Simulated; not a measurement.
# AlGaHO (quartet): wB97M-V, HSE06, B2PLYP, RPA-PBE over vertical spin and charge gaps and displaced geometries, cc-pVDZ

How well do these functionals follow the top wave-function level for AlGaHO (quartet) over vertical spin and charge gaps and displaced geometries?

The runs use an electronic-structure code, Gaussian basis; cc-pVDZ, all electrons in the functionals, frozen cores in the correlation of double hybrids and RPA.

Plan: wB97M-V, HSE06, B2PLYP, RPA-PBE, at charge 0, quartet; charge 0, doublet; charge 0, sextet; charge 1, triplet; charge 1, quintet; displaced geometry v1; displaced geometry v2 (not every functional at every point).

26 further runs of the same task are left out: 5 for a known fault of the program, 13 that didn't finish, 8 set aside as unsound or not needed. Runs told in other sessions of the task aren't counted.

**1. The geometry**

The geometry is a PBE0/def2-TZVP stationary point (not a proven minimum). No spin-orbit coupling is included. The filled d shell of Ga may be among the frozen orbitals whatever the setting's name suggests.

4 atoms, charge 0, spin multiplicity 4.

Atoms are counted from 1 here; the program's logs count them from 0.

Bond lengths: Al1–Ga2 2.392 Å, Al1–H4 1.590 Å, Ga2–O3 1.833 Å. Angles: Ga2–Al1–H4 122.6°, Al1–Ga2–O3 162.4°.

Geometry (Å):

```
atom    x (Å)     y (Å)     z (Å)
 Al1  0.00000  -0.20509   2.03252
 Ga2  0.00000   0.11180  -0.33878
  O3  0.00000  -0.20487  -2.14407
  H4  0.00000   1.00819   3.05987
```

No dispersion term is added; wB97M-V holds VV10 nonlocal correlation. HSE06 is the plane-wave form.

The geometry shown and the zero of energy belong to the point charge 0, quartet. The yardstick, UCCSDT(Q), and other wave-function levels (R restricted, U unrestricted, valence and pair active spaces) come from earlier runs.

**2. wB97M-V, charge 0, quartet**

The input, in.yaml:

```yaml
crystal:
  periodic: [false, false, false]
  atoms:
    - {symbol: Al, position_ang: [0.000000, -0.205088, 2.032524]}
    - {symbol: Ga, position_ang: [0.000000, 0.111802, -0.338783]}
    - {symbol: O, position_ang: [0.000000, -0.204871, -2.144071]}
    - {symbol: H, position_ang: [0.000000, 1.008195, 3.059873]}
basis:
  gaussian: {orbitals: cc-pVDZ}
magnetization: {spin_polarized: true, initial_magnetization: 3}
hamiltonian: {xc: {name: wB97M-V}}
output: {orbitals: {seedname: orbitals}}
```

Launch:

```sh
$ dft run in.yaml --threads 1 --pin off --events-out ev --progress --plain --max-ram 2393MiB
```

The program printed (excerpt; [...] marks lines left out):

```text
Functional definition: wB97M-V
  name "wB97M-V"
  cite "Mardirossian & Head-Gordon, J. Chem. Phys. 144, 214110 (2016) doi:10.1063/1.4952647"
  cite "Becke, J. Chem. Phys. 107, 8554 (1997) doi:10.1063/1.475007"
  cite "Vydrov & Van Voorhis, J. Chem. Phys. 133, 244103 (2010) doi:10.1063/1.3521275"
  # Of w^i u^j: cxij and so on, Table III.
[...]
  gx(w, u) = 1 - cx + cx01*u + cx10*w
  gss(w, u) = css00 + css04*u^4 + css10*w + css20*w^2 + css43*w^4*u^3
  gos(w, u) = cos00 + cos10*w + (cos20 + cos21*u)*w^2 + (cos60 + cos61*u)*w^6
[...]
      + integral(e_c_pw_mod_opposite_spin*gos(b97_w_opposite, b97_u_opposite)) + vv10(b, c)
675 factors; integrals over basis functions are off by at most 1.1e-3 eV
191 factors; integrals over basis functions are off by at most 8.9e-6 eV
[...]
mean field -61029.67625735 eV, -2242.7992350574 hartree, gradient 2.0e-6 eV, S^2 3.760950; 4 other end points of the search recorded, 0 dependent functions left out
reference -61029.67630001 eV, -2242.7992366251 hartree; 28, 25 occupied and 36, 39 virtual orbitals, 675 factors
Total energy: -61029.67630001 eV, -2242.7992366251 hartree
```

Run time: 53 s. Hardware: 1 thread of Arm Neoverse V2, shared host; peak memory 0.32 GiB.

From the report: ⟨S²⟩ of the determinant 3.761 (pure quartet: 3.75).

**3. wB97M-V, charge 0, doublet**

Changes to in.yaml since step 2:

```diff
@@ -9,4 +9,4 @@
   gaussian: {orbitals: cc-pVDZ}
-magnetization: {spin_polarized: true, initial_magnetization: 3}
+magnetization: {spin_polarized: true, initial_magnetization: 1}
 hamiltonian: {xc: {name: wB97M-V}}
-output: {orbitals: {seedname: orbitals}}
+output: {forces: true, orbitals: {seedname: orbitals}}
```

Same command.

The program printed (excerpt; [...] marks lines left out):

```text
Functional definition: wB97M-V
  name "wB97M-V"
  cite "Mardirossian & Head-Gordon, J. Chem. Phys. 144, 214110 (2016) doi:10.1063/1.4952647"
  cite "Becke, J. Chem. Phys. 107, 8554 (1997) doi:10.1063/1.475007"
  cite "Vydrov & Van Voorhis, J. Chem. Phys. 133, 244103 (2010) doi:10.1063/1.3521275"
  # Of w^i u^j: cxij and so on, Table III.
[...]
  gx(w, u) = 1 - cx + cx01*u + cx10*w
  gss(w, u) = css00 + css04*u^4 + css10*w + css20*w^2 + css43*w^4*u^3
  gos(w, u) = cos00 + cos10*w + (cos20 + cos21*u)*w^2 + (cos60 + cos61*u)*w^6
[...]
      + integral(e_c_pw_mod_opposite_spin*gos(b97_w_opposite, b97_u_opposite)) + vv10(b, c)
675 factors; integrals over basis functions are off by at most 1.1e-3 eV
191 factors; integrals over basis functions are off by at most 8.9e-6 eV
[...]
mean field -61031.00263497 eV, -2242.8479785357 hartree, gradient 4.6e-5 eV, S^2 0.767370; 6 other end points of the search recorded, 0 dependent functions left out
[...]
reference -61031.00267970 eV, -2242.8479801796 hartree; 27, 26 occupied and 37, 38 virtual orbitals, 675 factors
Total energy: -61031.00267970 eV, -2242.8479801796 hartree
Atom 0 at     0.000000    -0.205088     2.032524 Å, force    -0.000000    -0.185663     0.889872 eV/Å
Atom 1 at     0.000000     0.111802    -0.338783 Å, force    -0.000000    -0.786702    -5.593902 eV/Å
Atom 2 at     0.000000    -0.204871    -2.144071 Å, force    -0.000000     0.885321     4.680169 eV/Å
Atom 3 at     0.000000     1.008195     3.059873 Å, force     0.000000     0.087045     0.023861 eV/Å
Dipole moment:    -0.000000     0.017181     1.329924 e Å
```

It took 26 s on 1 thread of Arm Neoverse V2, shared host; peak memory 0.29 GiB.

From the report: ⟨S²⟩ of the determinant 0.767 (pure doublet: 0.75).

From charge 0, quartet: -30.6 kcal/mol.

**4. wB97M-V, charge 0, sextet**

Changes to in.yaml since step 3:

```diff
@@ -9,4 +9,4 @@
   gaussian: {orbitals: cc-pVDZ}
-magnetization: {spin_polarized: true, initial_magnetization: 1}
+magnetization: {spin_polarized: true, initial_magnetization: 5}
 hamiltonian: {xc: {name: wB97M-V}}
-output: {forces: true, orbitals: {seedname: orbitals}}
+output: {orbitals: {seedname: orbitals}}
```

Launched as before.

The program printed (excerpt; [...] marks lines left out):

```text
Functional definition: wB97M-V
  name "wB97M-V"
  cite "Mardirossian & Head-Gordon, J. Chem. Phys. 144, 214110 (2016) doi:10.1063/1.4952647"
  cite "Becke, J. Chem. Phys. 107, 8554 (1997) doi:10.1063/1.475007"
  cite "Vydrov & Van Voorhis, J. Chem. Phys. 133, 244103 (2010) doi:10.1063/1.3521275"
  # Of w^i u^j: cxij and so on, Table III.
[...]
  gx(w, u) = 1 - cx + cx01*u + cx10*w
  gss(w, u) = css00 + css04*u^4 + css10*w + css20*w^2 + css43*w^4*u^3
  gos(w, u) = cos00 + cos10*w + (cos20 + cos21*u)*w^2 + (cos60 + cos61*u)*w^6
[...]
      + integral(e_c_pw_mod_opposite_spin*gos(b97_w_opposite, b97_u_opposite)) + vv10(b, c)
675 factors; integrals over basis functions are off by at most 1.1e-3 eV
191 factors; integrals over basis functions are off by at most 8.9e-6 eV
[...]
mean field -61024.85514172 eV, -2242.6220623258 hartree, gradient 2.4e-6 eV, S^2 8.769115; 5 other end points of the search recorded, 0 dependent functions left out
reference -61024.85518297 eV, -2242.6220638418 hartree; 29, 24 occupied and 35, 40 virtual orbitals, 675 factors
Total energy: -61024.85518297 eV, -2242.6220638418 hartree
```

Wall time 64 s (1 thread of Arm Neoverse V2, shared host); peak memory 0.32 GiB.

From the report: ⟨S²⟩ of the determinant 8.769 (pure sextet: 8.75).

From charge 0, quartet: +111.2 kcal/mol.

**5. wB97M-V, charge 1, triplet**

Changes to in.yaml since step 4:

```diff
@@ -9,3 +9,4 @@
   gaussian: {orbitals: cc-pVDZ}
-magnetization: {spin_polarized: true, initial_magnetization: 5}
+total_charge: 1
+magnetization: {spin_polarized: true, initial_magnetization: 2}
 hamiltonian: {xc: {name: wB97M-V}}
```

The command is unchanged.

The program printed (excerpt; [...] marks lines left out):

```text
Functional definition: wB97M-V
  name "wB97M-V"
  cite "Mardirossian & Head-Gordon, J. Chem. Phys. 144, 214110 (2016) doi:10.1063/1.4952647"
  cite "Becke, J. Chem. Phys. 107, 8554 (1997) doi:10.1063/1.475007"
  cite "Vydrov & Van Voorhis, J. Chem. Phys. 133, 244103 (2010) doi:10.1063/1.3521275"
  # Of w^i u^j: cxij and so on, Table III.
[...]
  gx(w, u) = 1 - cx + cx01*u + cx10*w
  gss(w, u) = css00 + css04*u^4 + css10*w + css20*w^2 + css43*w^4*u^3
  gos(w, u) = cos00 + cos10*w + (cos20 + cos21*u)*w^2 + (cos60 + cos61*u)*w^6
[...]
      + integral(e_c_pw_mod_opposite_spin*gos(b97_w_opposite, b97_u_opposite)) + vv10(b, c)
675 factors; integrals over basis functions are off by at most 1.1e-3 eV
191 factors; integrals over basis functions are off by at most 8.9e-6 eV
[...]
mean field -61023.01364438 eV, -2242.5543885468 hartree, gradient 8.0e-6 eV, S^2 2.014078; 5 other end points of the search recorded, 0 dependent functions left out
reference -61023.01369132 eV, -2242.5543902716 hartree; 27, 25 occupied and 37, 39 virtual orbitals, 675 factors
Total energy: -61023.01369132 eV, -2242.5543902716 hartree
```

Run time: 38 s. Hardware: 1 thread of Arm Neoverse V2, shared host; peak memory 0.31 GiB.

From the report: ⟨S²⟩ of the determinant 2.014 (pure triplet: 2.00).

From charge 0, quartet: +153.6 kcal/mol.

**6. wB97M-V, displaced geometry v1**

The input, in.yaml:

```yaml
crystal:
  periodic: [false, false, false]
  atoms:
    - {symbol: Al, position_ang: [-0.005627, -0.201089, 2.047140]}
    - {symbol: Ga, position_ang: [-0.006460, 0.099658, -0.335320]}
    - {symbol: O, position_ang: [0.041504, -0.157705, -2.183221]}
    - {symbol: H, position_ang: [-0.061273, 0.992547, 3.050525]}
basis:
  gaussian: {orbitals: cc-pVDZ}
magnetization: {spin_polarized: true, initial_magnetization: 3}
hamiltonian: {xc: {name: wB97M-V}}
output: {orbitals: {seedname: orbitals}}
```

The command is unchanged.

The program printed (excerpt; [...] marks lines left out):

```text
Functional definition: wB97M-V
  name "wB97M-V"
  cite "Mardirossian & Head-Gordon, J. Chem. Phys. 144, 214110 (2016) doi:10.1063/1.4952647"
  cite "Becke, J. Chem. Phys. 107, 8554 (1997) doi:10.1063/1.475007"
  cite "Vydrov & Van Voorhis, J. Chem. Phys. 133, 244103 (2010) doi:10.1063/1.3521275"
  # Of w^i u^j: cxij and so on, Table III.
[...]
  gx(w, u) = 1 - cx + cx01*u + cx10*w
  gss(w, u) = css00 + css04*u^4 + css10*w + css20*w^2 + css43*w^4*u^3
  gos(w, u) = cos00 + cos10*w + (cos20 + cos21*u)*w^2 + (cos60 + cos61*u)*w^6
[...]
      + integral(e_c_pw_mod_opposite_spin*gos(b97_w_opposite, b97_u_opposite)) + vv10(b, c)
675 factors; integrals over basis functions are off by at most 1.1e-3 eV
190 factors; integrals over basis functions are off by at most 9.9e-6 eV
[...]
mean field -61029.66770573 eV, -2242.7989207911 hartree, gradient 1.0e-5 eV, S^2 3.761328; 6 other end points of the search recorded, 0 dependent functions left out
reference -61029.66774832 eV, -2242.7989223561 hartree; 28, 25 occupied and 36, 39 virtual orbitals, 675 factors
Total energy: -61029.66774832 eV, -2242.7989223561 hartree
```

It took 42 s on 1 thread of Arm Neoverse V2, shared host; peak memory 0.32 GiB.

From the report: ⟨S²⟩ of the determinant 3.761 (pure quartet: 3.75).

From charge 0, quartet: +0.2 kcal/mol.

**7. wB97M-V, displaced geometry v2**

The input, in.yaml:

```yaml
crystal:
  periodic: [false, false, false]
  atoms:
    - {symbol: Al, position_ang: [0.113556, -0.206135, 2.024743]}
    - {symbol: Ga, position_ang: [-0.051318, 0.119129, -0.334970]}
    - {symbol: O, position_ang: [0.025303, -0.229968, -2.148438]}
    - {symbol: H, position_ang: [0.108411, 0.927828, 3.073720]}
basis:
  gaussian: {orbitals: cc-pVDZ}
magnetization: {spin_polarized: true, initial_magnetization: 3}
hamiltonian: {xc: {name: wB97M-V}}
output: {orbitals: {seedname: orbitals}}
```

Launched as before.

The program printed (excerpt; [...] marks lines left out):

```text
Functional definition: wB97M-V
  name "wB97M-V"
  cite "Mardirossian & Head-Gordon, J. Chem. Phys. 144, 214110 (2016) doi:10.1063/1.4952647"
  cite "Becke, J. Chem. Phys. 107, 8554 (1997) doi:10.1063/1.475007"
  cite "Vydrov & Van Voorhis, J. Chem. Phys. 133, 244103 (2010) doi:10.1063/1.3521275"
  # Of w^i u^j: cxij and so on, Table III.
[...]
  gx(w, u) = 1 - cx + cx01*u + cx10*w
  gss(w, u) = css00 + css04*u^4 + css10*w + css20*w^2 + css43*w^4*u^3
  gos(w, u) = cos00 + cos10*w + (cos20 + cos21*u)*w^2 + (cos60 + cos61*u)*w^6
[...]
      + integral(e_c_pw_mod_opposite_spin*gos(b97_w_opposite, b97_u_opposite)) + vv10(b, c)
675 factors; integrals over basis functions are off by at most 1.0e-3 eV
190 factors; integrals over basis functions are off by at most 1.0e-5 eV
[...]
mean field -61029.65942389 eV, -2242.7986164390 hartree, gradient 7.4e-6 eV, S^2 3.761493; 6 other end points of the search recorded, 0 dependent functions left out
reference -61029.65946637 eV, -2242.7986180002 hartree; 28, 25 occupied and 36, 39 virtual orbitals, 675 factors
Total energy: -61029.65946637 eV, -2242.7986180002 hartree
```

Wall time 39 s (1 thread of Arm Neoverse V2, shared host); peak memory 0.32 GiB.

From the report: ⟨S²⟩ of the determinant 3.761 (pure quartet: 3.75).

From charge 0, quartet: +0.4 kcal/mol.

**8. HSE06, charge 0, quartet**

The input, in.yaml:

```yaml
crystal:
  periodic: [false, false, false]
  atoms:
    - {symbol: Al, position_ang: [0.000000, -0.205088, 2.032524]}
    - {symbol: Ga, position_ang: [0.000000, 0.111802, -0.338783]}
    - {symbol: O, position_ang: [0.000000, -0.204871, -2.144071]}
    - {symbol: H, position_ang: [0.000000, 1.008195, 3.059873]}
basis:
  gaussian: {orbitals: cc-pVDZ}
magnetization: {spin_polarized: true, initial_magnetization: 3}
hamiltonian: {xc: {name: HSE06}}
```

Same command.

The program printed (excerpt; [...] marks lines left out):

```text
Functional definition: HSE06
  name "HSE06"
  cite "Heyd, Scuseria & Ernzerhof, J. Chem. Phys. 118, 8207 (2003) doi:10.1063/1.1564060"
  cite "Krukau, Vydrov, Izmaylov & Scuseria, J. Chem. Phys. 125, 224106 (2006) doi:10.1063/1.2404663"
  cite "Heyd & Scuseria, J. Chem. Phys. 120, 7274 (2004) doi:10.1063/1.1668634"
  cite "Ernzerhof & Perdew, J. Chem. Phys. 109, 3313 (1998) doi:10.1063/1.476928"
  cite "Perdew, Burke & Ernzerhof, Phys. Rev. Lett. 77, 3865 (1996) doi:10.1103/PhysRevLett.77.3865"
  parent pbe
[...]
  # The whole range is PBE's own exchange, as in plane waves. The composition of these papers is wPBEh.
[...]
675 factors; integrals over basis functions are off by at most 1.1e-3 eV
65 factors; integrals over basis functions are off by at most 9.7e-7 eV
[...]
mean field -61021.40265110 eV, -2242.4951856358 hartree, gradient 8.1e-6 eV, S^2 3.759441; 4 other end points of the search recorded, 0 dependent functions left out
reference -61021.40269048 eV, -2242.4951870829 hartree; 28, 25 occupied and 36, 39 virtual orbitals, 675 factors
Total energy: -61021.40269048 eV, -2242.4951870829 hartree
```

It took 14 s on 1 thread of Arm Neoverse V2, shared host.

From the report: ⟨S²⟩ of the determinant 3.759 (pure quartet: 3.75).

**9. HSE06, charge 1, triplet**

Changes to in.yaml since step 8:

```diff
@@ -9,3 +9,4 @@
   gaussian: {orbitals: cc-pVDZ}
-magnetization: {spin_polarized: true, initial_magnetization: 3}
+total_charge: 1
+magnetization: {spin_polarized: true, initial_magnetization: 2}
 hamiltonian: {xc: {name: HSE06}}
```

Launched as before.

The program printed (excerpt; [...] marks lines left out):

```text
Functional definition: HSE06
  name "HSE06"
  cite "Heyd, Scuseria & Ernzerhof, J. Chem. Phys. 118, 8207 (2003) doi:10.1063/1.1564060"
  cite "Krukau, Vydrov, Izmaylov & Scuseria, J. Chem. Phys. 125, 224106 (2006) doi:10.1063/1.2404663"
  cite "Heyd & Scuseria, J. Chem. Phys. 120, 7274 (2004) doi:10.1063/1.1668634"
  cite "Ernzerhof & Perdew, J. Chem. Phys. 109, 3313 (1998) doi:10.1063/1.476928"
  cite "Perdew, Burke & Ernzerhof, Phys. Rev. Lett. 77, 3865 (1996) doi:10.1103/PhysRevLett.77.3865"
  parent pbe
[...]
  # The whole range is PBE's own exchange, as in plane waves. The composition of these papers is wPBEh.
[...]
675 factors; integrals over basis functions are off by at most 1.1e-3 eV
65 factors; integrals over basis functions are off by at most 9.7e-7 eV
[...]
mean field -61014.48318918 eV, -2242.2409001001 hartree, gradient 2.7e-6 eV, S^2 2.012580; 5 other end points of the search recorded, 0 dependent functions left out
reference -61014.48323098 eV, -2242.2409016363 hartree; 27, 25 occupied and 37, 39 virtual orbitals, 675 factors
Total energy: -61014.48323098 eV, -2242.2409016363 hartree
```

It took 8.5 s on 1 thread of Arm Neoverse V2, shared host.

From the report: ⟨S²⟩ of the determinant 2.013 (pure triplet: 2.00).

From charge 0, quartet: +159.6 kcal/mol.

**10. HSE06, displaced geometry v1**

The input, in.yaml:

```yaml
crystal:
  periodic: [false, false, false]
  atoms:
    - {symbol: Al, position_ang: [-0.005627, -0.201089, 2.047140]}
    - {symbol: Ga, position_ang: [-0.006460, 0.099658, -0.335320]}
    - {symbol: O, position_ang: [0.041504, -0.157705, -2.183221]}
    - {symbol: H, position_ang: [-0.061273, 0.992547, 3.050525]}
basis:
  gaussian: {orbitals: cc-pVDZ}
magnetization: {spin_polarized: true, initial_magnetization: 3}
hamiltonian: {xc: {name: HSE06}}
```

Launched as before.

The program printed (excerpt; [...] marks lines left out):

```text
Functional definition: HSE06
  name "HSE06"
  cite "Heyd, Scuseria & Ernzerhof, J. Chem. Phys. 118, 8207 (2003) doi:10.1063/1.1564060"
  cite "Krukau, Vydrov, Izmaylov & Scuseria, J. Chem. Phys. 125, 224106 (2006) doi:10.1063/1.2404663"
  cite "Heyd & Scuseria, J. Chem. Phys. 120, 7274 (2004) doi:10.1063/1.1668634"
  cite "Ernzerhof & Perdew, J. Chem. Phys. 109, 3313 (1998) doi:10.1063/1.476928"
  cite "Perdew, Burke & Ernzerhof, Phys. Rev. Lett. 77, 3865 (1996) doi:10.1103/PhysRevLett.77.3865"
  parent pbe
[...]
  # The whole range is PBE's own exchange, as in plane waves. The composition of these papers is wPBEh.
[...]
675 factors; integrals over basis functions are off by at most 1.1e-3 eV
64 factors; integrals over basis functions are off by at most 9.2e-7 eV
[...]
mean field -61021.39502452 eV, -2242.4949053639 hartree, gradient 8.4e-6 eV, S^2 3.759643; 4 other end points of the search recorded, 0 dependent functions left out
reference -61021.39506398 eV, -2242.4949068140 hartree; 28, 25 occupied and 36, 39 virtual orbitals, 675 factors
Total energy: -61021.39506398 eV, -2242.4949068140 hartree
```

Run time: 9 s. Hardware: 1 thread of Arm Neoverse V2, shared host.

From the report: ⟨S²⟩ of the determinant 3.760 (pure quartet: 3.75).

From charge 0, quartet: +0.2 kcal/mol.

**11. B2PLYP, charge 0, quartet**

The input, in.yaml:

```yaml
crystal:
  periodic: [false, false, false]
  atoms:
    - {symbol: Al, position_ang: [0.000000, -0.205088, 2.032524]}
    - {symbol: Ga, position_ang: [0.000000, 0.111802, -0.338783]}
    - {symbol: O, position_ang: [0.000000, -0.204871, -2.144071]}
    - {symbol: H, position_ang: [0.000000, 1.008195, 3.059873]}
basis:
  gaussian: {orbitals: cc-pVDZ}
magnetization: {spin_polarized: true, initial_magnetization: 3}
hamiltonian: {xc: {name: B2PLYP}}
correlation: {electrons: outside_noble_gas}
```

The command is unchanged.

The program printed (excerpt; [...] marks lines left out):

```text
Functional definition: B2PLYP
  name "B2PLYP"
  cite "Grimme, J. Chem. Phys. 124, 034108 (2006) doi:10.1063/1.2148954"
  cite "Becke, Phys. Rev. A 38, 3098 (1988) doi:10.1103/PhysRevA.38.3098"
  cite "Lee, Yang & Parr, Phys. Rev. B 37, 785 (1988) doi:10.1103/PhysRevB.37.785"
[...]
675 factors; integrals over basis functions are off by at most 1.1e-3 eV
[...]
mean field -61015.19387957 eV, -2242.2670174906 hartree, gradient 5.4e-8 eV, S^2 3.766876; 8 other end points of the search recorded, 0 dependent functions left out
20 core orbitals not correlated, not the lowest: weight in the atoms' cores, before any rotation towards them, 0.686 or more for the frozen orbitals, at most 0.312 for the correlated occupied ones
reference -61015.19401690 eV, -2242.2670225373 hartree; 8, 5 occupied and 36, 39 virtual orbitals, 675 factors
second order -7.99571168 eV of doubles, -0.00000000 eV of singles
Total energy: -61017.35285906 eV, -2242.3463585232 hartree
```

Run time: 24 s. Hardware: 1 thread of Arm Neoverse V2, shared host.

From the report: ⟨S²⟩ of the determinant 3.767 (pure quartet: 3.75).

**12. B2PLYP, charge 0, doublet**

Changes to in.yaml since step 11:

```diff
@@ -9,3 +9,3 @@
   gaussian: {orbitals: cc-pVDZ}
-magnetization: {spin_polarized: true, initial_magnetization: 3}
+magnetization: {spin_polarized: true, initial_magnetization: 1}
 hamiltonian: {xc: {name: B2PLYP}}
```

Same command.

The program printed (excerpt; [...] marks lines left out):

```text
Functional definition: B2PLYP
  name "B2PLYP"
  cite "Grimme, J. Chem. Phys. 124, 034108 (2006) doi:10.1063/1.2148954"
  cite "Becke, Phys. Rev. A 38, 3098 (1988) doi:10.1103/PhysRevA.38.3098"
  cite "Lee, Yang & Parr, Phys. Rev. B 37, 785 (1988) doi:10.1103/PhysRevB.37.785"
[...]
675 factors; integrals over basis functions are off by at most 1.1e-3 eV
[...]
mean field -61015.81991229 eV, -2242.2900237684 hartree, gradient 3.0e-6 eV, S^2 0.949860; 7 other end points of the search recorded, 0 dependent functions left out
20 core orbitals not correlated: weight in the atoms' cores, before any rotation towards them, 0.505 or more for the frozen orbitals, at most 0.493 for the correlated occupied ones
reference -61015.82005620 eV, -2242.2900290572 hartree; 7, 6 occupied and 37, 38 virtual orbitals, 675 factors
second order -10.89389893 eV of doubles, -0.00000000 eV of singles
Total energy: -61018.76140891 eV, -2242.3981217756 hartree
```

Run time: 16 s. Hardware: 1 thread of Arm Neoverse V2, shared host.

From the report: ⟨S²⟩ of the determinant 0.950 (pure doublet: 0.75).

From charge 0, quartet: -32.5 kcal/mol.

[end of part 1 of 2]
